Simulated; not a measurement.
# SiF on P (001), part 2 of 3

The task, for P: compare the adsorption sites of SiF.

DFT PBEsol, scalar-relativistic, plane waves, PAW. Earlier steps stand in the parts before.

## 5. SiF at the hollow (nearest P) site

input.yaml reads:

```yaml
crystal:
  lattice:
    - [3.3174145446, 0.0, 0.0]
    - [-1.6587072723, 5.1453562257, 0.0]
    - [0.0, 0.0, 26.2340286018]
  atoms:
    - { symbol: P, position: [0.8947174926, 0.7894349852, 0.3240066605] }
    - { symbol: P, position: [0.3947174926, 0.7894349852, 0.3806832838] }
    - { symbol: P, position: [0.6052825074, 0.2105650148, 0.404001474] }
    - { symbol: P, position: [0.0694122264, 0.1381482299, 0.4615653306] }
    - { symbol: P, position: [0.8300705599, 0.6578428186, 0.4541805427] }
    - { symbol: P, position: [0.265241179, 0.5276566235, 0.5058708729] }
    - { symbol: Si, position: [0.5985745123, 0.1943232902, 0.5150192963] }
    - { symbol: F, position: [0.7499819755, 0.1957302478, 0.5741028638] }
basis:
  ecutwfc: 420
kpoints:
  mp_grid: { grid: [9, 6, 1] }
hamiltonian:
  xc: pbesol
scf:
  occupations: { method: gaussian, width: 0.1 }
output:
  forces: true
  eigenvalues: true
  write_density: true
  write_potential: true
  elf: true
  volumetric_format: npy
relax:
  adjacent_minimum: "off"
  f_tol: 0.03
  max_steps: 70
  constraints: [{ sites: [0, 1, 2] }]
efield:
  axis: 3
  dipole_correction: true
  ramp_width: 0.04
```

Command:

```console
$ dft run input.yaml --threads 2 --pin off --max-ram 5120MiB --backend cpu --events-out ev --progress --plain --runs-dir out
```

The log of the run:

```text
Warning: RAYON_NUM_THREADS=2 ignored (pool sized by the plan → 2); use --threads N
Engine: dft, x86_64-unknown-linux-gnu
Pseudopotentials: kind: paw
Pseudopotential: P, paw, valence charge 5, recommended cutoff 420 eV (normal), P.paw
Pseudopotential: Si, paw, valence charge 4, recommended cutoff 420 eV (normal), Si.paw
Pseudopotential: F, paw, valence charge 7, recommended cutoff 420 eV (normal), F.paw
Functional definition: PBEsol
  exchange = pbesol_x
  correlation = pbesol_c
Crystal: 8 atoms, lattice volume = 447.796 Å³
Basis set: ecut = 420 eV, 8711 PW (Γ), exchange–correlation on 48×80×360 points (8 copies of the dense FFT grid, shifted against one another)
Bands: 29, of which v1, the nominal top of the filled ones, is band 21 counted from 1 (20 counted from 0)
Symmetry: 1 space group operations
Space group: P1 (ITA 1), of the structure as read, at distance tolerance 7.7e-5 Å
k-points: 28 of 54 (time reversal used)
Non-local potential: P, projectors of the file, l = 0: 2, l = 1: 2, l = 2: 2
Non-local potential: Si, projectors of the file, l = 0: 2, l = 1: 2, l = 2: 2
Non-local potential: F, projectors of the file, l = 0: 2, l = 1: 2, l = 2: 1
PAW form: soft (Blöchl's): semilocal exchange-correlation on the pseudo side does not see the compensation charge
PAW frozen core: P, regenerated for the run's functional, and the local potential with it (the file was generated under x = pbe(κ = 0.804, μ = 0.2195149727645171), c = pbe(β = 0.06672455060314922))
PAW frozen core: Si, regenerated for the run's functional, and the local potential with it (the file was generated under x = pbe(κ = 0.804, μ = 0.2195149727645171), c = pbe(β = 0.06672455060314922))
PAW frozen core: F, regenerated for the run's functional, and the local potential with it (the file was generated under x = pbe(κ = 0.804, μ = 0.2195149727645171), c = pbe(β = 0.06672455060314922))
PAW one-centre angular grid: P, 110 points (default); XC on 64 Gauss nodes
PAW one-centre angular grid: Si, 110 points (default); XC on 64 Gauss nodes
PAW one-centre angular grid: F, 110 points (default); XC on 64 Gauss nodes
Initial density: superposition of atomic densities (neutral atoms: chi_scale 0, normalization atom), corrected by the library's trained network
Initial wavefunctions: pseudopotential atomic-orbital guess
Functional: x = pbesol(κ = 0.804, μ = 0.12345679012345678), c = pbesol(β = 0.046)
SCF iter   1: F=—  HF=-5859.587252 eV  |F-HF|=—  |Δ(HF+E_count)|=         —  Δρ=3.81e-3  dr2=4.46e-1  ethr=1.77e-3  p=0.028 e·Å  D=1.14e-2 V/Å  ΔV_dip=-0.30 eV  dr2_dipole=6.65e-2  V_vac-E_F(+/−)=5.26/5.56 eV  ⟨swp⟩=11.7  Hψ=6317  notcnv=0
efield: sawtooth ramp at fractional position 0.9291 (placed from the atoms, in the widest stretch of the axis that holds none; the zero of the levels goes with the place), width 0.0400; the density the first Hamiltonian is built on has a dipole p = 0.028 e·Å; the dipole correction subtracts the counter field D = 1.14e-2 V/Å, which shifts the + side's vacuum level by -0.30 eV against the − side's; the planar-averaged density in the ramp window peaks in size at 9.5e-7 e/Å³
preconditioner: auto → LDOS  [metal: Δε(μ)=0.047 eV  Ē_g=9.232 eV  σ=0.100 eV  W_gap=0.25  n_scr=36 (ndim 8)  ℏωp=11.0 eV  f_vac=0.662  D(μ)=1.91/eV (n_scr^D=6)  β→1.0]
SCF iter   2: F=—  HF=-5859.575718 eV  |F-HF|=—  |Δ(HF+E_count)|=   1.15e-2  Δρ=2.55e-3  dr2=2.58e-1  ethr=1.09e-3  p=-0.014 e·Å  D=-5.53e-3 V/Å  ΔV_dip=0.14 eV  dr2_dipole=5.19e-2  V_vac-E_F(+/−)=5.64/5.50 eV  ⟨swp⟩=3.8  Hψ=1616  notcnv=0  defer=70
SCF iter   3: F=—  HF=-5859.555522 eV  |F-HF|=—  |Δ(HF+E_count)|=   2.02e-2  Δρ=4.82e-4  dr2=8.39e-3  ethr=6.28e-4  p=-0.021 e·Å  D=-8.54e-3 V/Å  ΔV_dip=0.22 eV  dr2_dipole=1.85e-3  V_vac-E_F(+/−)=5.69/5.47 eV  ⟨swp⟩=2.3  Hψ=986  notcnv=0  defer=70
SCF iter   4: F=—  HF=-5859.555378 eV  |F-HF|=—  |Δ(HF+E_count)|=   1.44e-4  Δρ=2.20e-4  dr2=4.48e-4  ethr=2.05e-5  p=-0.019 e·Å  D=-7.49e-3 V/Å  ΔV_dip=0.20 eV  dr2_dipole=1.28e-5  V_vac-E_F(+/−)=5.66/5.46 eV  ⟨swp⟩=2.5  Hψ=1347  notcnv=0  defer=64
SCF iter   5: F=—  HF=-5859.555339 eV  |F-HF|=—  |Δ(HF+E_count)|=   3.89e-5  Δρ=6.42e-5  dr2=3.22e-5  ethr=1.09e-6  p=-0.020 e·Å  D=-8.14e-3 V/Å  ΔV_dip=0.21 eV  dr2_dipole=1.59e-6  V_vac-E_F(+/−)=5.67/5.46 eV  ⟨swp⟩=2.0  Hψ=1185  notcnv=0  defer=64
SCF iter   6: F=-5859.555345 eV  HF=-5859.555346 eV  |F-HF|=1.11e-6  |Δ(HF+E_count)|=   7.40e-6  Δρ=2.40e-5  dr2=5.43e-6  ethr=5.49e-8  p=-0.020 e·Å  D=-8.07e-3 V/Å  ΔV_dip=0.21 eV  dr2_dipole=1.37e-7  V_vac-E_F(+/−)=5.67/5.46 eV  ⟨swp⟩=23.0  Hψ=10561  notcnv=0
SCF 1 converged in 6 iterations: F = -5859.555345 eV  dr2 = 5.43e-6
relax step   1: F+E_penalty+E_count = -5859.55534495 eV  Δ(F+E_penalty+E_count) = +0.000e0 eV  max|allowed force component| = 2.793e0 eV/Å  Δτ_max = 0.0000 Å  (6 SCF iters, dr2 threshold 2.25e-5 eV, accepted)
[... from here on, the SCF cycles and remarks between the steps are left out ...]
relax step   2: F+E_penalty+E_count = -5860.13165424 eV  Δ(F+E_penalty+E_count) = -5.763e-1 eV  max|allowed force component| = 2.261e0 eV/Å  Δτ_max = 0.1947 Å  (5 SCF iters, dr2 threshold 1.00e-4 eV, accepted)
relax step   3: F+E_penalty+E_count = -5860.54018941 eV  Δ(F+E_penalty+E_count) = -4.085e-1 eV  max|allowed force component| = 1.052e0 eV/Å  Δτ_max = 0.1949 Å  (6 SCF iters, dr2 threshold 1.00e-4 eV, accepted)
relax step   4: F+E_penalty+E_count = -5860.66847973 eV  Δ(F+E_penalty+E_count) = -1.283e-1 eV  max|allowed force component| = 5.875e-1 eV/Å  Δτ_max = 0.2000 Å  (6 SCF iters, dr2 threshold 1.00e-4 eV, accepted)
relax step   5: F+E_penalty+E_count = -5860.74784901 eV  Δ(F+E_penalty+E_count) = -7.937e-2 eV  max|allowed force component| = 5.173e-1 eV/Å  Δτ_max = 0.2000 Å  (6 SCF iters, dr2 threshold 7.47e-5 eV, accepted)
relax step   6: F+E_penalty+E_count = -5860.81977779 eV  Δ(F+E_penalty+E_count) = -7.193e-2 eV  max|allowed force component| = 3.333e-1 eV/Å  Δτ_max = 0.2000 Å  (5 SCF iters, dr2 threshold 8.35e-5 eV, accepted)
relax step   7: F+E_penalty+E_count = -5860.89172091 eV  Δ(F+E_penalty+E_count) = -7.194e-2 eV  max|allowed force component| = 3.020e-1 eV/Å  Δτ_max = 0.1933 Å  (5 SCF iters, dr2 threshold 4.61e-5 eV, accepted)
relax step   8: F+E_penalty+E_count = -5860.98180148 eV  Δ(F+E_penalty+E_count) = -9.008e-2 eV  max|allowed force component| = 2.011e-1 eV/Å  Δτ_max = 0.1955 Å  (5 SCF iters, dr2 threshold 3.79e-5 eV, accepted)
relax step   9: F+E_penalty+E_count = -5861.05385150 eV  Δ(F+E_penalty+E_count) = -7.205e-2 eV  max|allowed force component| = 1.752e-1 eV/Å  Δτ_max = 0.1950 Å  (6 SCF iters, dr2 threshold 1.79e-5 eV, accepted)
relax step  10: F+E_penalty+E_count = -5861.09619091 eV  Δ(F+E_penalty+E_count) = -4.234e-2 eV  max|allowed force component| = 1.191e-1 eV/Å  Δτ_max = 0.2000 Å  (6 SCF iters, dr2 threshold 1.36e-5 eV, accepted)
relax step  11: F+E_penalty+E_count = -5861.11479654 eV  Δ(F+E_penalty+E_count) = -1.861e-2 eV  max|allowed force component| = 2.561e-1 eV/Å  Δτ_max = 0.2000 Å  (7 SCF iters, dr2 threshold 6.55e-6 eV, accepted)
relax step  12: F+E_penalty+E_count = -5861.12066101 eV  Δ(F+E_penalty+E_count) = -5.864e-3 eV  max|allowed force component| = 1.788e-1 eV/Å  Δτ_max = 0.0516 Å  (5 SCF iters, dr2 threshold 3.03e-5 eV, accepted)
relax step  13: F+E_penalty+E_count = -5861.12069693 eV  Δ(F+E_penalty+E_count) = -3.592e-5 eV  max|allowed force component| = 5.962e-2 eV/Å  Δτ_max = 0.0437 Å  (5 SCF iters, dr2 threshold 1.56e-5 eV, accepted)
relax step  14: F+E_penalty+E_count = -5861.12203047 eV  Δ(F+E_penalty+E_count) = -1.334e-3 eV  max|allowed force component| = 7.933e-3 eV/Å  Δτ_max = 0.0221 Å  (6 SCF iters, accepted)
WARN: The output density's exchange-correlation potential varies sharply where the density is thin. Do not read a vacuum level from v_tot or v_xc, or from such a field of the output density. On a cell that repeats whose density bears no net charge and no dipole along the vacuum's axis use v_es (v_loc + v_h of the components); under efield.dipole_correction with no amplitude use v_es + v_field, which holds any external_charges[].barrier, or the levels of the report's work_function block, which leave it out; under a non-zero efield.amplitude the vacuum is tilted and has no level; on a cell that repeats and bears such a dipole with no correction it is tilted too, and efield.dipole_correction with no amplitude gives each side of its ramp a level where efield: is served; in a cell that repeats whose density bears a net charge (total_charge, or a fill off its count) it is curved and has none; of a slab under crystal.periodic whose density bears no net charge use v_es, which has a level on each side, short of where the two are joined; of another it falls or rises all the way out and has none; of a slab beside external_charges read slab_vacuum_level instead, which it has where they leave it neutral. The grid or the basis barely resolves most such structure, and the values can differ between equally converged runs; as a rule a tighter scf.convergence.dr2_threshold does not remove it. Where the density itself ripples (under the LDA too) a higher basis.ecutwfc lessens it. The files hold the spikes' plane waves up to the density's cutoff. Files: v_tot_of_output_density and the like, and their columns of v_z.tsv (output.write_potential); v_xc_of_output_density and the like, and their columns of v_comp_z.tsv (output.write_potential_components). Measured: with its Gaussian average of σ = 0.25 Å subtracted twice, the exchange-correlation potential is over 0.1 eV at 149 of the grid points where the equally averaged density (valence and model cores) is under 1e-3 e/Å³, and 0.236 eV at the most among them, at an averaged density of 9.4e-4 e/Å³. The input density's (outcome.potential() and, of a run that writes arrays, v_tot and v_xc) is over 0.1 eV, so measured, at 146 points of its own thin density, 0.235 eV at the most. See output.write_potential in the manual, Limitations
SCF converged after 6 iterations
Free energy (F): -5861.122030 eV
Harris-Foulkes:  -5861.122030 eV  (|F-HF|=2.25e-8)
Internal energy: -5861.115288 eV  (E = F + TS)
E sigma→0 (E₀):  -5861.118659 eV
Entropy (-TS):   -0.006742 eV (-0.843 meV/atom)
Fermi energy:    -1.374516 eV
Dipole field:    D = 0.000122 V/Å  (p = 0.000301 e·Å, saw-weighted, corrected)
Work function:   Φ+ = 5.2844 eV   Φ− = 5.2876 eV
Levels:          The Fermi level and band energies are counted from a zero that moves with the ramp; work functions are not
--- Per-component energies (eV) ---
  E_band       = -353.115097
  E_kinetic    = 665.674438
  E_local      = -20087.530347  (includes V_loc(G=0)·N_el)
  E_nonlocal   = 302.997557
  E_hartree    = 9694.349611
  E_xc         = -497.244070
  E_vxc        = -509.567897  (∫ρ·V_xc dr)
  E_paw        = -4016.428418  (= ΣΔE_a)
  E_vpaw       = -113.388795  (= ΣTr[D̂ρ^β])
  E_aug_tail   = 0.002051  (compensation charges beyond the density's cutoff)
  E_efield     = 0.000000  (sawtooth field / dipole correction)
  E_vefield    = -0.002199  (∫n·V_field dr)
  E_ewald      = 8076.713310
  E_core_change = 0.350580  (= ΣΔE_core)
  E_smearing   = -0.006742  (= −TS)
  E_closure    = 0.000000  (closes the sum)
  Σ components = -5861.122030   (vs F -5861.122030, Δ=0.00e0)
--- Forces (eV/Å), atoms counted from 1 ---
  atom   1  P     -0.01392240     0.03048403     1.21992037
  atom   2  P     -0.07091720    -0.04449970    -1.30365244
  atom   3  P      0.08272410     0.01013856     0.09007873
  atom   4  P      0.00251170    -0.00492176    -0.00793322
  atom   5  P      0.00122367     0.00446953    -0.00428798
  atom   6  P     -0.00064764    -0.00062622     0.00219301
  atom   7  Si     0.00121093     0.00360386     0.00756136
  atom   8  F     -0.00218998     0.00131488    -0.00388859
  max |Σ_I F_I| component: 3.68e-5 eV/Å
--- Band table (eV; the first three rows and the last of 28) ---
  k-point 0: bands = ["-26.5865", "-17.1200", "-15.1854", "-13.9660", "-11.1254", "-10.4105", "-9.4357", "-8.6484", "-7.8913", "-7.6733", "-7.0839", "-6.1028", "-5.4587", "-4.9976", "-4.5968", "-4.1419", "-3.4866", "-3.3706", "-2.6573", "-1.8939", "-0.6544", "-0.0859", "0.1542", "0.8293", "1.0969", "1.3859", "2.0117", "2.3552", "3.1031"]
[... 3 lines left out ...]
--- Relaxed structure (14 steps of the walk, 14 accepted, 0 SCFs on fresh bases) ---
  F+E_penalty+E_count = -5861.12203047 eV   max|allowed force component| = 7.933e-3 eV/Å
  atoms:
    - { symbol: P, position: [0.8947174925999999, 0.7894349851999999, 0.32400666049999993] }
    - { symbol: P, position: [0.39471749259999994, 0.7894349851999999, 0.38068328379999994] }
    - { symbol: P, position: [0.6052825074000001, 0.21056501479999998, 0.40400147399999997] }
    - { symbol: P, position: [0.07022321294983172, 0.1451684564518718, 0.4598436932245412] }
    - { symbol: P, position: [0.8397113646909073, 0.7137397789012921, 0.4685505053292689] }
    - { symbol: P, position: [0.34217198466829707, 0.7214871254651773, 0.5260783477411859] }
    - { symbol: Si, position: [0.8766074797523141, 0.28363993070013865, 0.5392067843172631] }
    - { symbol: F, position: [1.053744128059382, 0.17611994843109643, 0.5895408448737396] }
```

Run time: 2.7 min. Hardware: 2 threads of Intel Xeon 6975P-C (Granite Rapids), shared host; peak memory 0.8 GiB.

Relaxation path:

| step | energy from step 1 (eV/cell) | largest force component (eV/Å) |
| --- | --- | --- |
| 1 | 0.0000 | 2.7931 |
| 2 | -0.5763 | 2.2609 |
| 3 | -0.9848 | 1.0520 |
| 4 | -1.1131 | 0.5875 |
| 5 | -1.1925 | 0.5173 |
| 6 | -1.2644 | 0.3333 |
| 7 | -1.3364 | 0.3020 |
| 8 | -1.4265 | 0.2011 |
| 9 | -1.4985 | 0.1752 |
| 10 | -1.5408 | 0.1191 |
| 11 | -1.5595 | 0.2561 |
| 12 | -1.5653 | 0.1788 |
| 13 | -1.5654 | 0.0596 |
| 14 | -1.5667 | 0.0079 |

Step 1 is the start.

From the log: work function 5.28 eV.

Plane-averaged electrostatic potential energy of an electron across the slab, counted from the Fermi level:

z (Å), V (eV) and a bar:
```
     2.62       5.29 ##############################
     2.91       5.29 ##############################
     3.50       5.29 ##############################
     3.79       5.29 ##############################
     4.08       5.29 ##############################
     4.66       5.29 ##############################
     4.96       5.29 ##############################
     5.25       5.29 ##############################
     5.54       5.28 ##############################
     6.12       5.26 ##############################
     6.41       5.23 ##############################
     6.70       5.16 ##############################
     7.29       4.55 #############################
     7.58       3.57 ###########################
     7.87       1.28 #######################
     8.45      -3.73 ###############
     8.74      -3.30 ################
     9.04      -1.44 ###################
     9.62      -4.11 ###############
     9.91      -7.54 #########
    10.20     -10.11 #####
    10.49      -9.59 ######
    11.08      -4.06 ###############
    11.37      -3.32 ################
    11.66      -7.11 ##########
    12.24     -13.11 
    12.53     -10.04 #####
    12.83      -5.12 #############
    13.41      -6.38 ###########
    13.70     -10.50 ####
    13.99     -12.00 ##
    14.28      -9.41 ######
    14.87      -0.71 ####################
    15.16      -0.14 #####################
    15.45       0.25 ######################
    16.03       3.85 ############################
    16.32       4.97 #############################
    16.61       5.18 ##############################
    17.20       5.27 ##############################
    17.49       5.28 ##############################
    17.78       5.28 ##############################
    18.36       5.28 ##############################
    18.66       5.28 ##############################
    18.95       5.28 ##############################
    19.24       5.28 ##############################
    19.82       5.28 ##############################
    20.11       5.28 ##############################
    20.40       5.28 ##############################
    20.99       5.28 ##############################
    21.28       5.28 ##############################
```

Density in a lattice plane of the grid's cell (edges 5.41 and 26.23 Å, at 0.877 of the third edge), which holds P and Si.

Ten even steps from '0' (0.00 e/Å³) to '9' (1.63 e/Å³):
```
000000
000000
000000
000000
000000
000000
000000
190000
021100
121132
341144
022000
100023
000034
000000
000000
000000
000000
000000
000000
```
Columns run along the first of these edges and rows up along the second, over one cell in 6 and 20 even steps from the bottom left corner. Atoms in the plane (fractional): P at (0.79, 0.32), P at (0.71, 0.47), Si at (0.28, 0.54).

ELF in the same plane.

Values, 12 rows by 6 columns:
```
0.00 0.00 0.00 0.00 0.00 0.00
0.00 0.00 0.00 0.00 0.00 0.00
0.00 0.00 0.00 0.00 0.00 0.00
0.01 0.01 0.00 0.00 0.00 0.00
0.55 0.77 0.29 0.19 0.02 0.01
0.29 0.80 0.50 0.23 0.66 0.47
0.20 0.78 0.74 0.13 0.32 0.15
0.77 0.07 0.03 0.47 0.73 0.08
0.32 0.01 0.00 0.18 0.56 0.61
0.00 0.00 0.00 0.00 0.00 0.00
0.00 0.00 0.00 0.00 0.00 0.00
0.00 0.00 0.00 0.00 0.00 0.00
```
Columns run along the first of these edges and rows up along the second, over one cell in 6 and 12 even steps from the bottom left corner. Atoms in the plane (fractional): P at (0.79, 0.32), P at (0.71, 0.47), Si at (0.28, 0.54).

Both are smooth fields of the valence electrons: close to the nuclei they are not physical.

Outside the cores ELF peaks at 0.97 beside P, off the lines to its neighbours, 0.9 Å from P; 0.96 beside Si, off the lines to its neighbours, 0.8 Å from Si; 0.96 in the shell around Si, 0.9 Å from Si.

(Continued in part 3 of 3.)
